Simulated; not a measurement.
Program: an electronic-structure code.

Input file:

```yaml
crystal:
  lattice:
    - [5.70794, 0.0, 0.0]
    - [0.0, 5.6022, 0.0]
    - [0.0, 0.0, 19.590961]
  atoms:
    - { symbol: W, position: [0.0, 0.0, 0.0510439] }
    - { symbol: C, position: [-0.00109635, 0.24999855, 0.13349836] }
    - { symbol: W, position: [0.24872245, 0.00014933, 0.17750339] }
    - { symbol: C, position: [0.25252623, 0.25000237, 0.26042394] }
    - { symbol: W, position: [0.00585065, -0.00022587, 0.30874971] }
    - { symbol: C, position: [0.20790487, 0.24996786, 0.36887841] }
    - { symbol: W, position: [0.0, 0.5, 0.0510439] }
    - { symbol: C, position: [-0.00632271, 0.74999907, 0.13336436] }
    - { symbol: W, position: [0.24872285, 0.4998558, 0.17750236] }
    - { symbol: C, position: [0.2384601, 0.75000117, 0.25896965] }
    - { symbol: W, position: [0.00585441, 0.50021932, 0.30874832] }
    - { symbol: C, position: [0.06193468, 0.75002449, 0.39283359] }
    - { symbol: W, position: [0.5, 0.0, 0.0510439] }
    - { symbol: C, position: [0.50473672, 0.24999913, 0.13381583] }
    - { symbol: W, position: [0.74907606, 8.466e-05, 0.18130689] }
    - { symbol: C, position: [0.75470408, 0.24999475, 0.26825243] }
    - { symbol: W, position: [0.49235882, -0.00288054, 0.30724948] }
    - { symbol: C, position: [0.43909359, 0.25000303, 0.39069782] }
    - { symbol: W, position: [0.5, 0.5, 0.0510439] }
    - { symbol: C, position: [0.49961582, 0.74999789, 0.13319951] }
    - { symbol: W, position: [0.74907107, 0.49991385, 0.18130838] }
    - { symbol: C, position: [0.7410757, 0.74999846, 0.26841812] }
    - { symbol: W, position: [0.4923528, 0.50288841, 0.30725594] }
    - { symbol: C, position: [0.28422173, 0.74992678, 0.3730724] }
    - { symbol: H, position: [0.51709588, 0.24991992, 0.44123514] }
basis:
  ecutwfc: 420.0
kpoints:
  mp_grid: { grid: [3, 3, 1] }
hamiltonian:
  xc: pbe
  dispersion: d3bj
  pseudopotentials: { kind: paw, paw: { folder: soft_1 } }
scf:
  occupations: { method: gaussian, width: 0.05 }
  lower_state_search: "off"
neb:
  images: 3
  f_tol: 0.05
  initial_path: linear
  max_iterations: 80
  constraints: [{ sites: [0, 6, 12, 18] }]
  final_atoms:
    - { symbol: W, position: [0.0, 0.0, 0.0510439] }
    - { symbol: C, position: [-0.00632271, 0.24999907, 0.13336436] }
    - { symbol: W, position: [0.24872285, -0.0001442, 0.17750236] }
    - { symbol: C, position: [0.2384601, 0.25000117, 0.25896965] }
    - { symbol: W, position: [0.00585441, 0.00021932, 0.30874832] }
    - { symbol: C, position: [0.28422173, 0.24992678, 0.3730724] }
    - { symbol: W, position: [0.0, 0.5, 0.0510439] }
    - { symbol: C, position: [-0.00109635, 0.74999855, 0.13349836] }
    - { symbol: W, position: [0.24872245, 0.50014933, 0.17750339] }
    - { symbol: C, position: [0.25252623, 0.75000237, 0.26042394] }
    - { symbol: W, position: [0.00585065, 0.49977413, 0.30874971] }
    - { symbol: C, position: [0.20790487, 0.74996786, 0.36887841] }
    - { symbol: W, position: [0.5, 0.0, 0.0510439] }
    - { symbol: C, position: [0.49961582, 0.24999789, 0.13319951] }
    - { symbol: W, position: [0.74907107, -8.615e-05, 0.18130838] }
    - { symbol: C, position: [0.7410757, 0.24999846, 0.26841812] }
    - { symbol: W, position: [0.4923528, 0.00288841, 0.30725594] }
    - { symbol: C, position: [0.28422173, 0.24992678, 0.3730724] }
    - { symbol: W, position: [0.5, 0.5, 0.0510439] }
    - { symbol: C, position: [0.50473672, 0.74999913, 0.13381583] }
    - { symbol: W, position: [0.74907606, 0.50008466, 0.18130689] }
    - { symbol: C, position: [0.75470408, 0.74999475, 0.26825243] }
    - { symbol: W, position: [0.49235882, 0.49711946, 0.30724948] }
    - { symbol: C, position: [0.20790487, 0.74996786, 0.36887841] }
    - { symbol: H, position: [0.51709588, 0.74991992, 0.44123514] }
  order_check: true
```

Command:

```bash
$ dft run input.yaml --threads 4 --pin off --max-ram 10240MiB --backend cpu --events-out ev --progress --plain --runs-dir out
```

Question: What happens?

Answer: The program refused the input.

```
Error: invalid value for `neb.final_atoms`: atoms 5 and 17 coincide, 0.00e0 Å apart — within crystal.symmetry.tolerance (1e-5 of a cell vector) on every axis, the bar that crystal.atoms meet: set the two apart
```
